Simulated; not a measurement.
# AlN: stress in a strained cell

Aim: deform AlN (equal xy, yz and zx engineering shear strains of -2 %) and compute stress, forces and field gradients with LAPW, PAW and all-electron datasets made for the crystal.

Method: DFT LDA, scalar-relativistic.

## (1) The structure to begin with

It takes space group Fm-3m (No. 225, cubic). The conventional cell has a = 3.956 Å, b = 3.956 Å, c = 3.956 Å, α = 90.00°, β = 90.00°, γ = 90.00°. Around Al (site symmetry m-3m) lie 6 N at 1.98 Å. Around N (site symmetry m-3m) lie 6 Al at 1.98 Å.

Coordinates:

```xyz
2
Lattice="0.0000 1.9780 1.9780 1.9780 0.0000 1.9780 1.9780 1.9780 0.0000" Properties=species:S:1:pos:R:3 pbc="T T T"
Al    0.0000    0.0000    0.0000
N     1.9780    1.9780    1.9780
```

Atoms are numbered in the order of the input: Al1, N2.

## (2) After the deformation

Space group Fm-3m before, R-3m after.

## (3) LAPW, all electrons

Input file input.yaml:

```yaml
crystal:
  lattice:
    - [-0.03956, 1.95822, 1.95822]
    - [1.95822, -0.03956, 1.95822]
    - [1.95822, 1.95822, -0.03956]
  atoms:
    - { symbol: Al, position: [0.0, 0.0, 0.0] }
    - { symbol: "N", position: [0.5, 0.5, 0.5] }
kpoints:
  mp_grid: { grid: [12, 12, 12] }
  band_path:
    path:
      - [0.0, 0.0, 0.0]
      - [0.5, 0.5, 0.5]
      - [0.2551801333, 0.5, 0.7448198667]
      - [-0.2551801333, 0.2551801333, 0.5]
      - [0.0, 0.0, 0.5]
      - [0.0, 0.0, 0.0]
      - [-0.3775900666, 0.0, 0.3775900666]
      - [0.0, 0.3775900666, 0.6224099334]
      - [0.0, 0.5, 0.5]
    npoints: 5
scf:
  occupations: { method: fermi_dirac, width: 0.01 }
hamiltonian:
  xc: lda
  pseudopotentials: { kind: all_electron, lapw: { basis_error: 0.0005 } }
output:
  forces: true
  stress: true
  eigenvalues: true
```

Launch:

```bash
dft run input.yaml --threads 1 --pin off --max-ram 3072MiB --backend cpu --events-out ev --progress --plain --runs-dir out
```

Log (excerpt; [...] marks lines left out):

```text
LAPW: plane waves up to 9.889 Å⁻¹, error target 5.0e-4 eV per atom; small_component_spin mean_spin; N in spheres of 0.953 Å, 7 of its electrons in bands, Dirac shells []; Al in spheres of 1.025 Å, 11 of its electrons in bands, Dirac shells []
[...]
Pseudopotentials: kind: all_electron
Pseudopotential: Al, LAPW, valence charge 11, Koelling and Harmon's equation, gaussian nucleus
Pseudopotential: N, LAPW, valence charge 7, Koelling and Harmon's equation, gaussian nucleus
Functional definition: SPW92
[...]
Crystal: 2 atoms, lattice volume = 15.473 Å³
Basis set: ecut = 372.61484362945396 eV, 259 PW (Γ), exchange–correlation at level 2
Bands: 13, of which v1, the nominal top of the filled ones, is band 9 counted from 1 (8 counted from 0)
Symmetry: 12 space group operations
Space group: R-3m (ITA 166), of the structure as read, at distance tolerance 2.5e-5 Å
k-points: 189 of 1728
[...]
SCF iter   1: F=—  HF=-8067.815513 eV  |F-HF|=—  |Δ(HF+E_count)|=         —  Δρ=1.50e-1  dr2=3.43e0  ethr=1.91e-2  ⟨swp⟩=2.0  Hψ=17652  notcnv=0
[...]
the basis was enlarged: its passes take 27.6 KiB over the memory plan, 1 of 1 planned eigensolver slots
[...]
SCF iter   7: F=-8065.885587 eV  HF=-8065.885587 eV  |F-HF|=1.46e-11  |Δ(HF+E_count)|=   4.45e-8  Δρ=1.47e-6  dr2=1.31e-10  ethr=2.86e-10  ⟨swp⟩=2.0  Hψ=6617  notcnv=0
[...]
NSCF: frozen V_eff on 41 k-points
SCF converged after 7 iterations
Free energy (F): -8065.885587 eV
[...]
E sigma→0 (E₀):  -8065.885587 eV
Fermi energy:    16.486361 eV
[...]
--- Forces (eV/Å), atoms counted from 1 ---
  atom   1  Al    -0.00000000    -0.00000000     0.00000000
  atom   2  N      0.00000000     0.00000000    -0.00000000
[...]
--- Stress (GPa, compression-positive) ---
       12.619064       6.701374       6.701374
        6.701374      12.619064       6.701374
        6.701374       6.701374      12.619064
  P = ⅓ Tr σ = 12.6191 GPa (126.191 kbar)
--- Band table (eV; the first three rows and the last of 189) ---
  k-point 0: bands = ["-356.8951", "-86.8951", "-49.0944", "-49.0831", "-49.0831", "-4.0501", "13.8292", "13.8292", "14.2561", "20.6595", "25.8865", "25.8865", "26.9231"]
[...]
```

Wall time 16 s (1 thread of Arm Neoverse V2, shared host); peak memory 0.45 GiB.

Read from it: pressure 12.62 GPa; gap 4.47 eV, indirect from Γ to F.

## (4) PAW on the default files

Input file input.yaml:

```yaml
crystal:
  lattice:
    - [-0.03956, 1.95822, 1.95822]
    - [1.95822, -0.03956, 1.95822]
    - [1.95822, 1.95822, -0.03956]
  atoms:
    - { symbol: Al, position: [0.0, 0.0, 0.0] }
    - { symbol: "N", position: [0.5, 0.5, 0.5] }
kpoints:
  mp_grid: { grid: [12, 12, 12] }
scf:
  occupations: { method: fermi_dirac, width: 0.01 }
hamiltonian:
  xc: lda
  pseudopotentials: { kind: paw }
output:
  forces: true
  stress: true
  eigenvalues: true
  efg: { contact_densities: true }
  write_density: true
  write_potential: true
  elf: true
  volumetric_format: npy
```

Launch:

```bash
dft run input.yaml --threads 1 --pin off --max-ram 3072MiB --backend cpu --events-out ev --progress --plain --runs-dir out
```

Log (excerpt; [...] marks lines left out):

```text
[...]
Pseudopotentials: kind: paw
Pseudopotential: Al, paw, valence charge 3, recommended cutoff 420 eV (normal)
Pseudopotential: N, paw, valence charge 5, recommended cutoff 420 eV (normal)
[... 1 set-up line as earlier in the session ...]
[...]
Crystal: 2 atoms, lattice volume = 15.473 Å³
Basis set: ecut = 420 eV, 307 PW (Γ)
Bands: 8, of which v1, the nominal top of the filled ones, is band 4 counted from 1 (3 counted from 0)
[... 2 set-up lines as earlier in the session ...]
k-points: 189 of 1728
[...]
SCF iter   1: F=—  HF=-889.624241 eV  |F-HF|=—  |Δ(HF+E_count)|=         —  Δρ=1.07e-2  dr2=1.76e-2  ethr=1.77e-3  ⟨swp⟩=5.1  Hψ=11056  notcnv=0
[...]
SCF iter   6: F=-889.618132 eV  HF=-889.618132 eV  |F-HF|=4.76e-11  |Δ(HF+E_count)|=   1.54e-9  Δρ=1.04e-6  dr2=9.83e-11  ethr=2.48e-11  ⟨swp⟩=4.5  Hψ=6911  notcnv=0
[...]
E sigma→0 (E₀):  -889.618132 eV
Fermi energy:    14.420728 eV
[...]
--- Forces (eV/Å), atoms counted from 1 ---
  atom   1  Al     0.00000000     0.00000000    -0.00000000
  atom   2  N      0.00000000     0.00000000     0.00000000
[...]
--- Stress (GPa, compression-positive) ---
       12.607450       6.704402       6.704402
        6.704402      12.607450       6.704402
        6.704402       6.704402      12.607450
  P = ⅓ Tr σ = 12.6074 GPa (126.074 kbar)
--- PAW observables at the nuclei: V_zz in 10²¹ V/m², potentials from the cell's mean, atoms counted from 1 ---
  atom   1  Al V_zz =    +0.141904   η = 0.0000   by run symmetry: allowed
            electrostatic potential = -1235.758678 V   contact ρ = 9978.893840 e/Å³
  atom   2  N  V_zz =    -0.847802   η = 0.0000   by run symmetry: allowed
            electrostatic potential = -521.462477 V   contact ρ = 1388.455786 e/Å³
--- Band table (eV; the first three rows and the last of 189) ---
  k-point 0: bands = ["-6.1064", "11.7630", "11.7630", "12.1905", "18.5837", "23.7554", "23.7554", "24.7844"]
[...]
```

Run time: 2.4 s. Hardware: 1 thread of Arm Neoverse V2, shared host; peak memory 0.31 GiB.

This run gives: pressure 12.61 GPa; gap on the k mesh 4.47 eV; Vzz Al1 0.14 (η = 0.00), N2 -0.85 (η = 0.00) (10²¹ V/m²).

The fields are shown in the conventional cell of this run's space group, carried over from its grid by interpolation.

Density in a lattice plane of the grid's cell (edges 2.83 and 6.71 Å, at 0.000 of the third edge), which holds Al and N.

Values in e/Å³, 12 rows by 6 columns:
```
0.11 0.22 0.39 0.46 0.39 0.22
0.17 0.27 0.55 0.81 0.55 0.27
0.13 0.19 0.39 0.57 0.39 0.19
0.32 0.28 0.24 0.22 0.24 0.28
1.97 1.13 0.40 0.21 0.40 1.13
3.58 2.55 0.59 0.24 0.59 2.55
1.97 1.13 0.40 0.21 0.40 1.13
0.32 0.28 0.24 0.22 0.24 0.28
0.13 0.19 0.39 0.57 0.39 0.19
0.17 0.27 0.55 0.81 0.55 0.27
0.11 0.22 0.39 0.46 0.39 0.22
0.05 0.09 0.23 0.24 0.23 0.09
```
Columns run along the first of these edges and rows up along the second, over one cell in 6 and 12 even steps from the bottom left corner. Atoms in the plane (fractional): Al at (0.00, 0.00), N at (0.00, 0.50).

ELF in the same plane.

Ten even steps from ' ' (0.00) to '@' (0.82):
```
    ..==========..  
  ..==##%%%%%%##==..
..::++##@@@@@@##++::
....==##@@@@@@##==..
  ..::++%%@@%%++::..
....::--++**++--::..
##**++--......--++**
@@@@@@##--..--##@@@@
++%%@@%%++::++%%@@%%
  ==@@@@++::++@@@@==
++%%@@%%++::++%%@@%%
@@@@@@##--..--##@@@@
##**++--......--++**
....::--++**++--::..
  ..::++%%@@%%++::..
....==##@@@@@@##==..
..::++##@@@@@@##++::
  ..==##%%%%%%##==..
    ..==========..  
      ..::::::..    
```
Columns run along the first of these edges and rows up along the second, over one cell in 10 and 20 even steps from the bottom left corner. Atoms in the plane (fractional): Al at (0.00, 0.00), N at (0.00, 0.50).

Both are smooth fields of the valence electrons: close to the nuclei they are not physical.

Outside the cores ELF peaks at 0.84 on the N–Al line, 0.8 Å from N; 0.84 in the shell around N, 0.7 Å from N.

## (5) Datasets made for this crystal

Changes to input.yaml since step 4:

```diff
@@ -14,3 +14,3 @@
   xc: lda
-  pseudopotentials: { kind: paw }
+  pseudopotentials: { kind: all_electron, datasets: crystal }
 output:
@@ -20,5 +20 @@
   efg: { contact_densities: true }
-  write_density: true
-  write_potential: true
-  elf: true
-  volumetric_format: npy
```

Launch:

```bash
dft run input.yaml --threads 1 --pin off --max-ram 3072MiB --backend cpu --events-out ev --progress --plain --runs-dir out
```

Log (excerpt; [...] marks lines left out):

```text
[...]
[... 1 set-up line as earlier in the session ...]
Pseudopotential: Al, paw, valence charge 11, recommended cutoff 380 eV (normal), Koelling and Harmon's equation, gaussian nucleus
Pseudopotential: N, paw, valence charge 5, recommended cutoff 380 eV (normal), Koelling and Harmon's equation, gaussian nucleus
[... 1 set-up line as earlier in the session ...]
[...]
Crystal: 2 atoms, lattice volume = 15.473 Å³
Basis set: ecut = 380 eV, 271 PW (Γ)
Bands: 8, of which v1, the nominal top of the filled ones, is band 4 counted from 1 (3 counted from 0)
[... 2 set-up lines as earlier in the session ...]
k-points: 189 of 1728
[...]
SCF iter   1: F=—  HF=-8067.529920 eV  |F-HF|=—  |Δ(HF+E_count)|=         —  Δρ=1.83e-1  dr2=5.34e0  ethr=7.01e-2  ⟨swp⟩=2.0  Hψ=8779  notcnv=0
[...]
--- Forces (eV/Å), atoms counted from 1 ---
  atom   1  Al    -0.00000000     0.00000000    -0.00000000
  atom   2  N     -0.00000000     0.00000000    -0.00000000
[...]
--- Stress (GPa, compression-positive) ---
       12.622257       6.701031       6.701031
        6.701031      12.622257       6.701031
        6.701031       6.701031      12.622257
  P = ⅓ Tr σ = 12.6223 GPa (126.223 kbar)
  It holds what live shells' own plane waves past their cutoff add
--- PAW observables at the nuclei: V_zz in 10²¹ V/m², potentials from the cell's mean, atoms counted from 1 ---
  atom   1  Al V_zz =    +0.145167   η = 0.0000   by run symmetry: allowed
            electrostatic potential = -1232.579324 V   contact ρ = 9984.844038 e/Å³
  atom   2  N  V_zz =    -0.828701   η = 0.0000   by run symmetry: allowed
            electrostatic potential = -519.378687 V   contact ρ = 1388.703681 e/Å³
--- Band table (eV; the first three rows and the last of 189) ---
  k-point 0: bands = ["-4.0500", "13.8293", "13.8293", "14.2562", "20.6596", "25.8866"]
[...]
```

Run time: 5.2 s. Hardware: 1 thread of Arm Neoverse V2, shared host; peak memory 0.42 GiB.

This run gives: pressure 12.62 GPa; gap on the k mesh 4.47 eV; Vzz Al1 0.15 (η = 0.00), N2 -0.83 (η = 0.00) (10²¹ V/m²).

## (6) Stress and forces compared

Stress (GPa, compression positive):

| method | xx | yy | zz | yz | xz | xy |
| --- | --- | --- | --- | --- | --- | --- |
| LAPW | 12.62 | 12.62 | 12.62 | 6.70 | 6.70 | 6.70 |
| PAW | 12.61 | 12.61 | 12.61 | 6.70 | 6.70 | 6.70 |
| crystal datasets | 12.62 | 12.62 | 12.62 | 6.70 | 6.70 | 6.70 |

```
          method  pressure (GPa)  gap on the k mesh (eV)  Vzz Al1 (10²¹ V/m²)  Vzz N2 (10²¹ V/m²)  SCF cycles, all passes
            LAPW           12.62                    4.47                    –                   –                       7
             PAW           12.61                    4.47                 0.14               -0.85                       6
crystal datasets           12.62                    4.47                 0.15               -0.83                       7
```

## (7) Outcome

```
                                 quantity                                              value
                                 pressure  LAPW 12.62, PAW 12.61, crystal datasets 12.62 GPa
largest shear or deviatoric stress (LAPW)                                           6.70 GPa
```

**Reading.** The largest part of the stress beyond the pressure is 6.70 GPa in size; the atoms are carried along and not relaxed. No run of the undeformed cell stands beside it, so the pressure holds what the given cell had before the change. PAW: stress within 0.01 GPa of LAPW. Crystal datasets: stress within 0.01 GPa of LAPW.
